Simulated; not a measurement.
**Rb2GeF6: a trial structure relaxed**

Aim: relax Rb2GeF6 from this start, structure reported for this formula (P-3m1, No. 164), and see where it ends.

Program: an electronic-structure code. Level of theory: DFT PBE, scalar-relativistic, plane waves, PAW. These are calculated values, not measurements.

## 1. The system as given

The structure is trigonal, space group P-3m1 (No. 164). Conventional cell: a = 5.820 Å, b = 5.820 Å, c = 4.790 Å, α = 90.00°, β = 90.00°, γ = 120.00°. Rb (site symmetry 3m) has 12 F at 2.95 to 3.13 Å as nearest neighbours. Around Ge (site symmetry -3m) lie 6 F at 1.77 Å. Around F (site symmetry m) lie 1 Ge at 1.77 Å.

Coordinates:

```cif
data_structure
_symmetry_space_group_name_H-M 'P 1'
_symmetry_Int_Tables_number 1
_cell_length_a 5.8200
_cell_length_b 5.8200
_cell_length_c 4.7900
_cell_angle_alpha 90.000
_cell_angle_beta 90.000
_cell_angle_gamma 120.000
_cell_volume 140.51
loop_
_atom_site_label
_atom_site_type_symbol
_atom_site_fract_x
_atom_site_fract_y
_atom_site_fract_z
_atom_site_occupancy
Rb1 Rb 0.33333 0.66667 0.69500 1
Rb2 Rb 0.66667 0.33333 0.30500 1
Ge1 Ge 0.00000 0.00000 0.00000 1
F1 F 0.14400 0.85600 0.21300 1
F2 F 0.14400 0.28800 0.21300 1
F3 F 0.71200 0.85600 0.21300 1
F4 F 0.85600 0.14400 0.78700 1
F5 F 0.28800 0.14400 0.78700 1
F6 F 0.85600 0.71200 0.78700 1
```

## 2. A first look at the start

Contents of input.yaml:

```yaml
crystal:
  lattice:
    - [5.820000931, 0.0, 0.0]
    - [-2.9100004655, 5.0402686563, 0.0]
    - [0.0, 0.0, 4.79]
  atoms:
    - { symbol: Rb, position: [0.3333333333, 0.6666666667, 0.695] }
    - { symbol: Rb, position: [0.6666666667, 0.3333333333, 0.305] }
    - { symbol: Ge, position: [0.0, 0.0, 0.0] }
    - { symbol: F, position: [0.144, 0.856, 0.213] }
    - { symbol: F, position: [0.144, 0.288, 0.213] }
    - { symbol: F, position: [0.712, 0.856, 0.213] }
    - { symbol: F, position: [0.856, 0.144, 0.787] }
    - { symbol: F, position: [0.288, 0.144, 0.787] }
    - { symbol: F, position: [0.856, 0.712, 0.787] }
basis:
  ecutwfc: 420
kpoints:
  mp_grid: { grid: [6, 6, 4] }
hamiltonian:
  xc: pbe
scf:
  occupations: { method: gaussian, width: 0.1 }
  lower_state_search: "off"
output:
  forces: true
  stress: true
  eigenvalues: true
```

The run is started by

```console
> dft run input.yaml --threads 1 --pin off --max-ram 2560MiB --backend cpu --events-out ev --progress --plain --runs-dir out
```

Output:

```text
[... 36 lines left out ...]
SCF 1 converged in 7 iterations: F = -15687.554979 eV  dr2 = 1.19e-9
SCF converged after 7 iterations
Free energy (F): -15687.554979 eV
Harris-Foulkes:  -15687.554979 eV  (|F-HF|=1.39e-9)
Internal energy: -15687.554979 eV  (E = F + TS)
E sigma→0 (E₀):  -15687.554979 eV
Fermi energy:    5.296518 eV
--- Per-component energies (eV) ---
  E_band       = -539.527424
  E_kinetic    = 1746.438646
  E_local      = -8452.687382  (includes V_loc(G=0)·N_el)
  E_nonlocal   = 1215.908471
  E_hartree    = 3353.050409
  E_xc         = -818.010172
  E_vxc        = -955.924583  (∫ρ·V_xc dr)
  E_paw        = -8469.358066  (= ΣΔE_a)
  E_vpaw       = -799.375291  (= ΣTr[D̂ρ^β])
  E_aug_tail   = 0.012291  (compensation charges beyond the density's cutoff)
  E_ewald      = -4262.909178
  E_smearing   = -0.000000  (= −TS)
  E_closure    = 0.000000  (closes the sum)
  Σ components = -15687.554979   (vs F -15687.554979, Δ=0.00e0)
--- Forces (eV/Å), atoms counted from 1 ---
  atom   1  Rb    -0.00000000     0.00000000     0.01078465
  atom   2  Rb     0.00000000    -0.00000000    -0.01078465
  atom   3  Ge     0.00000000    -0.00000000     0.00000000
  atom   4  F      1.15212037    -0.66517701     0.70567065
  atom   5  F      0.00000000     1.33035401     0.70567065
  atom   6  F     -1.15212037    -0.66517701     0.70567065
  atom   7  F     -1.15212037     0.66517701    -0.70567065
  atom   8  F      1.15212037     0.66517701    -0.70567065
  atom   9  F     -0.00000000    -1.33035401    -0.70567065
  max |Σ_I F_I| component: 5.76e-16 eV/Å
--- Stress (GPa, compression-positive) ---
        8.223197       0.000000       0.000000
        0.000000       8.223197       0.000000
        0.000000       0.000000       7.013773
  P = ⅓ Tr σ = 7.8201 GPa (78.201 kbar)
--- Band table (eV; the first three rows and the last of 24) ---
  k-point 0: bands = ["-20.5786", "-20.5786", "-20.4495", "-20.2686", "-19.5938", "-19.5938", "-19.5837", "-19.2982", "-18.3128", "-18.3128", "-18.2503", "-16.8118", "-16.8118", "-4.8524", "-4.7509", "-4.7509", "-4.3638", "-4.3638", "-4.3189", "-4.0822", "-1.6300", "-1.5355", "-1.5355", "-0.1880", "0.2920", "0.2920", "0.9044", "0.9044", "1.0539", "1.0539", "1.1388", "1.3565", "1.3565", "1.5605", "1.8977", "1.9523", "1.9523", "8.6296", "11.9075", "12.6232", "12.8553", "12.8553", "13.1791", "13.1791", "13.6219"]
  k-point 1: bands = ["-20.5817", "-20.5817", "-20.4114", "-20.2808", "-19.5939", "-19.5939", "-19.5838", "-19.3078", "-18.2949", "-18.2949", "-18.2767", "-16.8273", "-16.8273", "-4.7907", "-4.7467", "-4.7467", "-4.5568", "-4.4250", "-4.4250", "-3.9323", "-1.5817", "-1.4434", "-1.4434", "0.0326", "0.1991", "0.1991", "0.8400", "0.8400", "1.1811", "1.2005", "1.2399", "1.2399", "1.3320", "1.3320", "1.8495", "1.9611", "1.9611", "9.2789", "11.7744", "12.2183", "12.2183", "12.8830", "12.8830", "13.1712", "14.2180"]
  k-point 2: bands = ["-20.5848", "-20.5848", "-20.3524", "-20.3129", "-19.5939", "-19.5939", "-19.5839", "-19.3183", "-18.3031", "-18.2767", "-18.2767", "-16.8432", "-16.8432", "-4.8335", "-4.7280", "-4.7280", "-4.5806", "-4.5001", "-4.5001", "-3.8919", "-1.5082", "-1.3495", "-1.3495", "0.1276", "0.1276", "0.3637", "0.7229", "0.8008", "0.8008", "1.2302", "1.2917", "1.2917", "1.4145", "1.4145", "1.7937", "1.9447", "1.9447", "10.0964", "11.7095", "12.0750", "12.0750", "12.4716", "12.4716", "13.2706", "14.8871"]
  k-point 23: bands = ["-20.5921", "-20.5921", "-20.3012", "-20.3012", "-19.5933", "-19.5933", "-19.5846", "-19.3346", "-18.3125", "-18.2962", "-18.2962", "-16.8567", "-16.8567", "-4.6425", "-4.6425", "-4.5918", "-4.3375", "-4.3375", "-4.3061", "-4.1580", "-1.5694", "-1.5694", "-1.4317", "-0.0583", "-0.0583", "0.4721", "0.7801", "0.7801", "0.8722", "1.0351", "1.0351", "1.0610", "1.3857", "1.3857", "1.6803", "1.8513", "1.8513", "10.5773", "12.5472", "12.5472", "12.8803", "13.2364", "13.2364", "13.6697", "13.6898"]
```

Wall time 5.3 s (1 thread of Intel Xeon 6975P-C (Granite Rapids), shared host); peak memory 0.49 GiB.

The probe gives pressure 7.8 GPa, largest force 1.51 eV/Å, gap on this mesh 6.67 eV. With stress or forces this large, a rough relaxation on a coarse mesh goes ahead of the careful one.

(Part 1 of 4 ends here.)
